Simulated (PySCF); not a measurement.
**Se³⁺, Se: ionisation energies and excitation energies in x2c-TZVPPall**

Wanted: the ionisation energy and excitation energy of selenium, up a ladder of methods.

The numbers are computed with PySCF 2.14.0 (unrestricted determinants in a Gaussian basis, no spin-orbit coupling in the energies), except any that are marked as measured or tabulated.

## 1. The system

* Element: selenium (Z = 34)
* Basis: x2c-TZVPPall
* Hamiltonian: scalar relativity by spin-free X2C-1e
* State 1: Se³⁺: [Ar] 3d10 4s2 4p1, 2P determinant
* State 2: Se: [Ar] 3d10 4s1 4p5, high-spin 3P determinant (an excited configuration)
* State 3: Se: [Ar] 3d10 4s1 4p5, 4s spin antiparallel (an excited configuration)
* Needed too, but not shown: Se²⁺ [Ar] 3d10 4s2 4p2 (3P), Se [Ar] 3d10 4s2 4p4 (3P)
* Methods: UHF, LDA, PBE, PBE0, r2SCAN, MN15, PW91, wB97X, M06-L, ROHF, MP2
* Core shells frozen in the correlated runs: valence: [Ar] 3d10; valence and next inner shell: [Ne] (for Se³⁺)

The outer shells:

Se3+ [Ar] 3d10 4s2 4p1
```
[Ar] core
3d [↑↓][↑↓][↑↓][↑↓][↑↓]
4s [↑↓]
4p [↑ ][  ][  ]
```

Se [Ar] 3d10 4s1 4p5
```
[Ar] core
3d [↑↓][↑↓][↑↓][↑↓][↑↓]
4s [↑ ]
4p [↑↓][↑↓][↑ ]
```

One driver process ran all states and methods and kept the integrals in memory. Each run is shown as a PySCF script that sums up its settings (the driver passes frozen orbitals as a list and adds second-order terms of double hybrids); the logs are those of the runs themselves. The driver starts from symmetry-adapted Hartree-Fock orbitals, holds the occupation by maximum overlap and uses a logarithmic radial grid for functionals, so a plain start would take other cycles.

The integrals over 48 functions and the set-up took 0.59 s of CPU time.

## 2. Se³⁺, method by method

#### UHF

The input, input.py:

```python
from pyscf import gto, scf, dft, mp, cc
import basis_set_exchange as bse
mol = gto.M(atom="Se 0 0 0", charge=3, spin=1, symmetry="D2h",
            basis=gto.basis.parse(bse.get_basis("x2c-TZVPPall", elements=["Se"], fmt="nwchem")),
            nucmod="G")
mf = scf.UHF(mol).sfx2c1e()
mf.irrep_nelec = {'Ag': (6, 6), 'B1g': (1, 1), 'B2g': (1, 1), 'B3g': (1, 1), 'B1u': (2, 2), 'B2u': (3, 2), 'B3u': (2, 2)}
mf.kernel()
```

Output:

```text
damping factor = 0
level_shift factor = 0
DIIS = <class 'pyscf.scf.diis.CDIIS'>
diis_start_cycle = 1
diis_space = 10
diis_damp = 0
SCF conv_tol = 1e-09
SCF conv_tol_grad = None
number electrons alpha = 16  beta = 15
cycle= 1 E= -2425.84685960116  delta_E= -0.00384  |g|= 0.0236  |ddm|= 0.0586
cycle= 2 E= -2425.84726322164  delta_E= -0.000404  |g|= 0.00791  |ddm|= 0.0185
cycle= 3 E= -2425.8473149121  delta_E= -5.17e-05  |g|= 0.000309  |ddm|= 0.00925
cycle= 4 E= -2425.84731497341  delta_E= -6.13e-08  |g|= 8.42e-05  |ddm|= 0.000383
cycle= 5 E= -2425.84731497465  delta_E= -1.25e-09  |g|= 1.11e-05  |ddm|= 5.77e-05
cycle= 6 E= -2425.84731497472  delta_E= -6.91e-11  |g|= 1.38e-06  |ddm|= 2.57e-05
converged SCF energy = -2425.84731497472  <S^2> = 0.75740868  2S+1 = 2.007395
```

CPU time 2.6 s on a shared host, the integrals not counted.

Orbital energies by shell (radii are means over both spins):

```tsv
shell	electrons	mean orbital energy (eV)	spread (eV)	rms radius (bohr)
1s α	1	-12774.6	0	0.0508
1s β	1	-12774.5	0	0.0508
2s α	1	-1733.2	0	0.212
2s β	1	-1733.1	0	0.212
2p α	3	-1524.0	0.102	0.189
2p β	3	-1523.9	0.268	0.189
3s α	1	-287.31	0	0.612
3s β	1	-287.05	0	0.612
3p α	3	-219.39	0.102	0.636
3p β	3	-219.03	0.825	0.636
3d α	5	-107.04	0.447	0.691
3d β	5	-106.86	0.800	0.691
4s α	1	-55.530	0	1.78
4s β	1	-52.395	0	1.78
4p α	1	-42.262	0	2.02
```

⟨S²⟩ = 0.757, ⟨L²⟩ = 2.02.

Spin-orbit constants on these orbitals (cm⁻¹; bare nucleus, screened nucleus, mean field): 4p 3001, 2824, 2713. To first order in LS coupling the lowest level has J = 1/2 and lies 0.336 eV below the centre of the term.

#### LDA

input.py differs from the last one in:

```diff
@@ -5,3 +5,3 @@
             nucmod="G")
-mf = scf.UHF(mol).sfx2c1e()
+mf = dft.UKS(mol, xc="LDA,VWN").sfx2c1e()
 mf.irrep_nelec = {'Ag': (6, 6), 'B1g': (1, 1), 'B2g': (1, 1), 'B3g': (1, 1), 'B1u': (2, 2), 'B2u': (3, 2), 'B3u': (2, 2)}
```

Output:

```text
damping factor = 0
level_shift factor = 0
DIIS = <class 'pyscf.scf.diis.CDIIS'>
diis_start_cycle = 1
diis_space = 10
diis_damp = 0
SCF conv_tol = 1e-09
SCF conv_tol_grad = None
number electrons alpha = 16  beta = 15
XC functionals = LDA,VWN
    P. A. M. Dirac.,  Math. Proc. Cambridge Philos. Soc. 26, 376 (1930)
    F. Bloch.,  Z. Phys. 57, 545 (1929)
    S. H. Vosko, L. Wilk, and M. Nusair.,  Can. J. Phys. 58, 1200 (1980)
cycle= 1 E= -2423.89798600231  delta_E= -0.0123  |g|= 0.188  |ddm|= 0.219
cycle= 2 E= -2423.89870310323  delta_E= -0.000717  |g|= 0.166  |ddm|= 0.117
cycle= 3 E= -2423.90178444698  delta_E= -0.00308  |g|= 0.00178  |ddm|= 0.0592
cycle= 4 E= -2423.90178493199  delta_E= -4.85e-07  |g|= 1.95e-05  |ddm|= 0.00133
cycle= 5 E= -2423.90178493217  delta_E= -1.8e-10  |g|= 8.05e-07  |ddm|= 3e-05
converged SCF energy = -2423.90178493217  <S^2> = 0.7506763  2S+1 = 2.0006762
```

It used 0.4 s of CPU time after the integrals (shared host).

#### PBE

input.py differs from the last one in:

```diff
@@ -5,3 +5,3 @@
             nucmod="G")
-mf = dft.UKS(mol, xc="LDA,VWN").sfx2c1e()
+mf = dft.UKS(mol, xc="PBE").sfx2c1e()
 mf.irrep_nelec = {'Ag': (6, 6), 'B1g': (1, 1), 'B2g': (1, 1), 'B3g': (1, 1), 'B1u': (2, 2), 'B2u': (3, 2), 'B3u': (2, 2)}
```

Output:

```text
damping factor = 0
level_shift factor = 0
DIIS = <class 'pyscf.scf.diis.CDIIS'>
diis_start_cycle = 1
diis_space = 10
diis_damp = 0
SCF conv_tol = 1e-09
SCF conv_tol_grad = None
number electrons alpha = 16  beta = 15
XC functionals = PBE
    J. P. Perdew, K. Burke, and M. Ernzerhof.,  Phys. Rev. Lett. 77, 3865 (1996)
    J. P. Perdew, K. Burke, and M. Ernzerhof.,  Phys. Rev. Lett. 78, 1396 (1997)
    J. P. Perdew, K. Burke, and M. Ernzerhof.,  Phys. Rev. Lett. 77, 3865 (1996)
    J. P. Perdew, K. Burke, and M. Ernzerhof.,  Phys. Rev. Lett. 78, 1396 (1997)
cycle= 1 E= -2427.17432909243  delta_E= -0.00954  |g|= 0.15  |ddm|= 0.179
cycle= 2 E= -2427.17483641634  delta_E= -0.000507  |g|= 0.131  |ddm|= 0.0941
cycle= 3 E= -2427.17675758876  delta_E= -0.00192  |g|= 0.00129  |ddm|= 0.0469
cycle= 4 E= -2427.17675786735  delta_E= -2.79e-07  |g|= 6.64e-05  |ddm|= 0.00101
cycle= 5 E= -2427.17675786869  delta_E= -1.34e-09  |g|= 8.77e-07  |ddm|= 6.94e-05
cycle= 6 E= -2427.17675786869  delta_E= 1.36e-12  |g|= 7.66e-08  |ddm|= 1.27e-06
converged SCF energy = -2427.17675786869  <S^2> = 0.75141986  2S+1 = 2.0014194
```

It used 0.88 s of CPU time after the integrals (shared host).

#### PBE0

input.py differs from the last one in:

```diff
@@ -5,3 +5,3 @@
             nucmod="G")
-mf = dft.UKS(mol, xc="PBE").sfx2c1e()
+mf = dft.UKS(mol, xc="PBE0").sfx2c1e()
 mf.irrep_nelec = {'Ag': (6, 6), 'B1g': (1, 1), 'B2g': (1, 1), 'B3g': (1, 1), 'B1u': (2, 2), 'B2u': (3, 2), 'B3u': (2, 2)}
```

Output:

```text
damping factor = 0
level_shift factor = 0
DIIS = <class 'pyscf.scf.diis.CDIIS'>
diis_start_cycle = 1
diis_space = 10
diis_damp = 0
SCF conv_tol = 1e-09
SCF conv_tol_grad = None
number electrons alpha = 16  beta = 15
XC functionals = PBE0
    C. Adamo and V. Barone.,  J. Chem. Phys. 110, 6158 (1999)
    M. Ernzerhof and G. E. Scuseria.,  J. Chem. Phys. 110, 5029 (1999)
cycle= 1 E= -2427.22204303984  delta_E= -0.00658  |g|= 0.0869  |ddm|= 0.139
cycle= 2 E= -2427.22242110353  delta_E= -0.000378  |g|= 0.0644  |ddm|= 0.0575
cycle= 3 E= -2427.2228836567  delta_E= -0.000463  |g|= 0.00104  |ddm|= 0.0233
cycle= 4 E= -2427.22288407578  delta_E= -4.19e-07  |g|= 9.7e-05  |ddm|= 0.000862
cycle= 5 E= -2427.22288407778  delta_E= -2e-09  |g|= 1.74e-06  |ddm|= 6.69e-05
cycle= 6 E= -2427.22288407779  delta_E= -2.73e-12  |g|= 3.52e-08  |ddm|= 1.04e-06
converged SCF energy = -2427.22288407779  <S^2> = 0.75233249  2S+1 = 2.0023311
```

CPU time 0.86 s on a shared host, the integrals not counted.

#### r2SCAN

input.py differs from the last one in:

```diff
@@ -5,3 +5,3 @@
             nucmod="G")
-mf = dft.UKS(mol, xc="PBE0").sfx2c1e()
+mf = dft.UKS(mol, xc="R2SCAN").sfx2c1e()
 mf.irrep_nelec = {'Ag': (6, 6), 'B1g': (1, 1), 'B2g': (1, 1), 'B3g': (1, 1), 'B1u': (2, 2), 'B2u': (3, 2), 'B3u': (2, 2)}
```

Output:

```text
damping factor = 0
level_shift factor = 0
DIIS = <class 'pyscf.scf.diis.CDIIS'>
diis_start_cycle = 1
diis_space = 10
diis_damp = 0
SCF conv_tol = 1e-09
SCF conv_tol_grad = None
number electrons alpha = 16  beta = 15
XC functionals = R2SCAN
    J. W. Furness, A. D. Kaplan, J. Ning, J. P. Perdew, and J. Sun.,  J. Phys. Chem. Lett. 11, 8208-8215 (2020)
    J. W. Furness, A. D. Kaplan, J. Ning, J. P. Perdew, and J. Sun.,  J. Phys. Chem. Lett. 11, 9248-9248 (2020)
    J. W. Furness, A. D. Kaplan, J. Ning, J. P. Perdew, and J. Sun.,  J. Phys. Chem. Lett. 11, 8208-8215 (2020)
    J. W. Furness, A. D. Kaplan, J. Ning, J. P. Perdew, and J. Sun.,  J. Phys. Chem. Lett. 11, 9248-9248 (2020)
cycle= 1 E= -2427.46933556347  delta_E= -0.00907  |g|= 0.0982  |ddm|= 0.154
cycle= 2 E= -2427.46971044823  delta_E= -0.000375  |g|= 0.0808  |ddm|= 0.067
cycle= 3 E= -2427.47044886051  delta_E= -0.000738  |g|= 0.000986  |ddm|= 0.0286
cycle= 4 E= -2427.47044940239  delta_E= -5.42e-07  |g|= 9.02e-05  |ddm|= 0.00132
cycle= 5 E= -2427.47044940432  delta_E= -1.93e-09  |g|= 4.36e-06  |ddm|= 6.92e-05
cycle= 6 E= -2427.47044940432  delta_E= -7.28e-12  |g|= 2.66e-07  |ddm|= 7.31e-06
converged SCF energy = -2427.47044940432  <S^2> = 0.75351517  2S+1 = 2.0035121
```

CPU time 1.6 s on a shared host, the integrals not counted.

#### MN15

input.py differs from the last one in:

```diff
@@ -5,3 +5,3 @@
             nucmod="G")
-mf = dft.UKS(mol, xc="R2SCAN").sfx2c1e()
+mf = dft.UKS(mol, xc="MN15").sfx2c1e()
 mf.irrep_nelec = {'Ag': (6, 6), 'B1g': (1, 1), 'B2g': (1, 1), 'B3g': (1, 1), 'B1u': (2, 2), 'B2u': (3, 2), 'B3u': (2, 2)}
```

Output:

```text
damping factor = 0
level_shift factor = 0
DIIS = <class 'pyscf.scf.diis.CDIIS'>
diis_start_cycle = 1
diis_space = 10
diis_damp = 0
SCF conv_tol = 1e-09
SCF conv_tol_grad = None
number electrons alpha = 16  beta = 15
XC functionals = MN15
    H. S. Yu, X. He, S. L. Li, and D. G. Truhlar.,  Chem. Sci. 7, 5032-5051 (2016)
    H. S. Yu, X. He, S. L. Li, and D. G. Truhlar.,  Chem. Sci. 7, 5032-5051 (2016)
cycle= 1 E= -2428.98468472517  delta_E= -0.0235  |g|= 0.222  |ddm|= 0.27
cycle= 2 E= -2428.98670216486  delta_E= -0.00202  |g|= 0.174  |ddm|= 0.144
cycle= 3 E= -2428.98997036122  delta_E= -0.00327  |g|= 0.00111  |ddm|= 0.0618
cycle= 4 E= -2428.9899712344  delta_E= -8.73e-07  |g|= 0.00013  |ddm|= 0.00119
cycle= 5 E= -2428.98997124765  delta_E= -1.33e-08  |g|= 3.85e-06  |ddm|= 0.00015
cycle= 6 E= -2428.98997124766  delta_E= -8.19e-12  |g|= 2.72e-07  |ddm|= 4.99e-06
converged SCF energy = -2428.98997124766  <S^2> = 0.75232115  2S+1 = 2.0023198
```

It used 1.6 s of CPU time after the integrals (shared host).

#### PW91

input.py differs from the last one in:

```diff
@@ -5,3 +5,3 @@
             nucmod="G")
-mf = dft.UKS(mol, xc="MN15").sfx2c1e()
+mf = dft.UKS(mol, xc="PW91,PW91").sfx2c1e()
 mf.irrep_nelec = {'Ag': (6, 6), 'B1g': (1, 1), 'B2g': (1, 1), 'B3g': (1, 1), 'B1u': (2, 2), 'B2u': (3, 2), 'B3u': (2, 2)}
```

Output:

```text
damping factor = 0
level_shift factor = 0
DIIS = <class 'pyscf.scf.diis.CDIIS'>
diis_start_cycle = 1
diis_space = 10
diis_damp = 0
SCF conv_tol = 1e-09
SCF conv_tol_grad = None
number electrons alpha = 16  beta = 15
XC functionals = PW91,PW91
    J. P. Perdew. In P. Ziesche and H. Eschrig, editors, Proceedings of the 75. WE-Heraeus-Seminar and 21st Annual International Symposium on Electronic Structure of Solids, 11. Berlin, 1991. Akademie Verlag.
    J. P. Perdew, J. A. Chevary, S. H. Vosko, K. A. Jackson, M. R. Pederson, D. J. Singh, and C. Fiolhais.,  Phys. Rev. B 46, 6671 (1992)
    J. P. Perdew, J. A. Chevary, S. H. Vosko, K. A. Jackson, M. R. Pederson, D. J. Singh, and C. Fiolhais.,  Phys. Rev. B 48, 4978 (1993)
    J. P. Perdew. In P. Ziesche and H. Eschrig, editors, Proceedings of the 75. WE-Heraeus-Seminar and 21st Annual International Symposium on Electronic Structure of Solids, 11. Berlin, 1991. Akademie Verlag.
    J. P. Perdew, J. A. Chevary, S. H. Vosko, K. A. Jackson, M. R. Pederson, D. J. Singh, and C. Fiolhais.,  Phys. Rev. B 46, 6671 (1992)
    J. P. Perdew, J. A. Chevary, S. H. Vosko, K. A. Jackson, M. R. Pederson, D. J. Singh, and C. Fiolhais.,  Phys. Rev. B 48, 4978 (1993)
cycle= 1 E= -2427.68377990855  delta_E= -0.00985  |g|= 0.145  |ddm|= 0.187
cycle= 2 E= -2427.68425462427  delta_E= -0.000475  |g|= 0.127  |ddm|= 0.0906
cycle= 3 E= -2427.68605828768  delta_E= -0.0018  |g|= 0.0014  |ddm|= 0.0455
cycle= 4 E= -2427.68605862976  delta_E= -3.42e-07  |g|= 7.18e-05  |ddm|= 0.00124
cycle= 5 E= -2427.68605863142  delta_E= -1.66e-09  |g|= 1.1e-06  |ddm|= 8.3e-05
cycle= 6 E= -2427.68605863142  delta_E= 9.09e-13  |g|= 9.1e-08  |ddm|= 1.44e-06
converged SCF energy = -2427.68605863142  <S^2> = 0.7513765  2S+1 = 2.001376
```

It used 0.85 s of CPU time after the integrals (shared host).

#### wB97X

input.py differs from the last one in:

```diff
@@ -5,3 +5,3 @@
             nucmod="G")
-mf = dft.UKS(mol, xc="PW91,PW91").sfx2c1e()
+mf = dft.UKS(mol, xc="WB97X").sfx2c1e()
 mf.irrep_nelec = {'Ag': (6, 6), 'B1g': (1, 1), 'B2g': (1, 1), 'B3g': (1, 1), 'B1u': (2, 2), 'B2u': (3, 2), 'B3u': (2, 2)}
```

Output:

```text
damping factor = 0
level_shift factor = 0
DIIS = <class 'pyscf.scf.diis.CDIIS'>
diis_start_cycle = 1
diis_space = 10
diis_damp = 0
SCF conv_tol = 1e-09
SCF conv_tol_grad = None
number electrons alpha = 16  beta = 15
XC functionals = WB97X
    J.-D. Chai and M. Head-Gordon.,  J. Chem. Phys. 128, 084106 (2008)
cycle= 1 E= -2427.57349858378  delta_E= -0.00772  |g|= 0.0929  |ddm|= 0.134
cycle= 2 E= -2427.57407301727  delta_E= -0.000574  |g|= 0.0633  |ddm|= 0.0687
cycle= 3 E= -2427.57450988663  delta_E= -0.000437  |g|= 0.00165  |ddm|= 0.0216
cycle= 4 E= -2427.57451132751  delta_E= -1.44e-06  |g|= 0.000116  |ddm|= 0.00309
cycle= 5 E= -2427.57451133519  delta_E= -7.68e-09  |g|= 7.46e-06  |ddm|= 0.00014
cycle= 6 E= -2427.57451133523  delta_E= -3.55e-11  |g|= 3.18e-07  |ddm|= 1.93e-05
converged SCF energy = -2427.57451133523  <S^2> = 0.75147138  2S+1 = 2.0014708
```

It used 1.4 s of CPU time after the integrals (shared host).

#### M06-L

input.py differs from the last one in:

```diff
@@ -5,3 +5,3 @@
             nucmod="G")
-mf = dft.UKS(mol, xc="WB97X").sfx2c1e()
+mf = dft.UKS(mol, xc="M06L").sfx2c1e()
 mf.irrep_nelec = {'Ag': (6, 6), 'B1g': (1, 1), 'B2g': (1, 1), 'B3g': (1, 1), 'B1u': (2, 2), 'B2u': (3, 2), 'B3u': (2, 2)}
```

Output:

```text
damping factor = 0
level_shift factor = 0
DIIS = <class 'pyscf.scf.diis.CDIIS'>
diis_start_cycle = 1
diis_space = 10
diis_damp = 0
SCF conv_tol = 1e-09
SCF conv_tol_grad = None
number electrons alpha = 16  beta = 15
XC functionals = M06L
    Y. Zhao and D. G. Truhlar.,  J. Chem. Phys. 125, 194101 (2006)
    Y. Zhao and D. G. Truhlar.,  J. Chem. Phys. 125, 194101 (2006)
    Y. Zhao and D. G. Truhlar.,  Theor. Chem. Acc. 120, 215 (2008)
cycle= 1 E= -2427.43957312722  delta_E= -0.0078  |g|= 0.055  |ddm|= 0.181
cycle= 2 E= -2427.43970056763  delta_E= -0.000127  |g|= 0.0446  |ddm|= 0.0395
cycle= 3 E= -2427.43992558272  delta_E= -0.000225  |g|= 0.000649  |ddm|= 0.0156
cycle= 4 E= -2427.43992568434  delta_E= -1.02e-07  |g|= 5.62e-05  |ddm|= 0.000805
cycle= 5 E= -2427.43992568504  delta_E= -6.99e-10  |g|= 1.61e-06  |ddm|= 4.83e-05
converged SCF energy = -2427.43992568504  <S^2> = 0.75204627  2S+1 = 2.0020452
```

CPU time 1.4 s on a shared host, the integrals not counted.

## 3. Se³⁺, continued

#### ROHF

Output:

```text
damping factor = 0
level_shift factor = 0
DIIS = <class 'pyscf.scf.diis.CDIIS'>
diis_start_cycle = 1
diis_space = 10
diis_damp = 0
SCF conv_tol = 1e-09
SCF conv_tol_grad = None
irrep_nelec {'Ag': (6, 6), 'B1g': (1, 1), 'B2g': (1, 1), 'B3g': (1, 1), 'Au': (0, 0), 'B1u': (2, 2), 'B2u': (3, 2), 'B3u': (2, 2)}
HOMO (B2u) = -1.28706208153147  LUMO (B1u) = -1.11229590111319
cycle= 1 E= -2425.84291611295  delta_E= 0.0044  |g|= 0.00613  |ddm|= 0.0882
HOMO (B2u) = -1.28705604016726  LUMO (B1u) = -1.11225604031586
cycle= 2 E= -2425.84293837321  delta_E= -2.23e-05  |g|= 0.000966  |ddm|= 0.00585
HOMO (B2u) = -1.28767529448431  LUMO (B1u) = -1.11246074241331
cycle= 3 E= -2425.84293871422  delta_E= -3.41e-07  |g|= 0.00029  |ddm|= 0.000896
HOMO (B2u) = -1.28764912645294  LUMO (B1u) = -1.11243580061393
cycle= 4 E= -2425.84293871985  delta_E= -5.63e-09  |g|= 3.65e-05  |ddm|= 0.0001
HOMO (B2u) = -1.28764388518321  LUMO (B1u) = -1.11243151865109
cycle= 5 E= -2425.8429387201  delta_E= -2.55e-10  |g|= 2.88e-06  |ddm|= 3.15e-05
converged SCF energy = -2425.8429387201
```

It used 0.07 s of CPU time after the integrals (shared host).

Restricted open-shell Hartree-Fock on the same occupation, started from the unrestricted density.

#### MP2 (valence)

input.py: that of step 2 with these lines changed.

```diff
@@ -5,4 +5,5 @@
             nucmod="G")
-mf = dft.UKS(mol, xc="M06L").sfx2c1e()
+mf = scf.UHF(mol).sfx2c1e()
 mf.irrep_nelec = {'Ag': (6, 6), 'B1g': (1, 1), 'B2g': (1, 1), 'B3g': (1, 1), 'B1u': (2, 2), 'B2u': (3, 2), 'B3u': (2, 2)}
 mf.kernel()
+mp.UMP2(mf, frozen=14).kernel()
```

The driver printed no log here.

It used 0.05 s of CPU time after the integrals (shared host).

With 3 electrons correlated, the MP2 correlation energy is -0.04237 hartree (-0.00272 same spin, -0.03965 opposite spin); the SCS form gives -0.04848. Largest pairs of shells: 4s-4s -0.0233, 4s-4p -0.0190, 4p-4p 0.0000.

#### MP2 (valence and next inner shell)

input.py differs from the last one in:

```diff
@@ -8,2 +8,2 @@
 mf.kernel()
-mp.UMP2(mf, frozen=14).kernel()
+mp.UMP2(mf, frozen=5).kernel()
```

The driver printed no log here.

CPU time 0.11 s on a shared host, the integrals not counted.

With 21 electrons correlated, the MP2 correlation energy is -0.22986 hartree (-0.06945 same spin, -0.16041 opposite spin); the SCS form gives -0.21564. Largest pairs of shells: 3d-3d -0.0858, 3p-3d -0.0457, 4s-4s -0.0233, 4s-4p -0.0190, 3d-4s -0.0168.

Radial density 4πr²ρ of Se³⁺ at UHF:

```tsv
r (bohr)	density	spin density
0.000664	0.257	0.000
0.00112	0.634	0.000
0.00188	1.56	0.000
0.00316	3.72	0.000
0.00532	8.39	0.000
0.00894	17.2	0.000
0.0150	30.4	0.001
0.0253	41.2	0.003
0.0426	39.0	0.015
0.0716	34.6	0.041
0.120	48.1	0.045
0.203	38.2	-0.009
0.341	27.5	0.080
0.573	29.9	0.048
0.964	8.54	0.147
1.62	2.58	0.674
2.73	0.467	0.225
4.59	0.00723	0.004
```

(Part 1 of 3 ends here.)
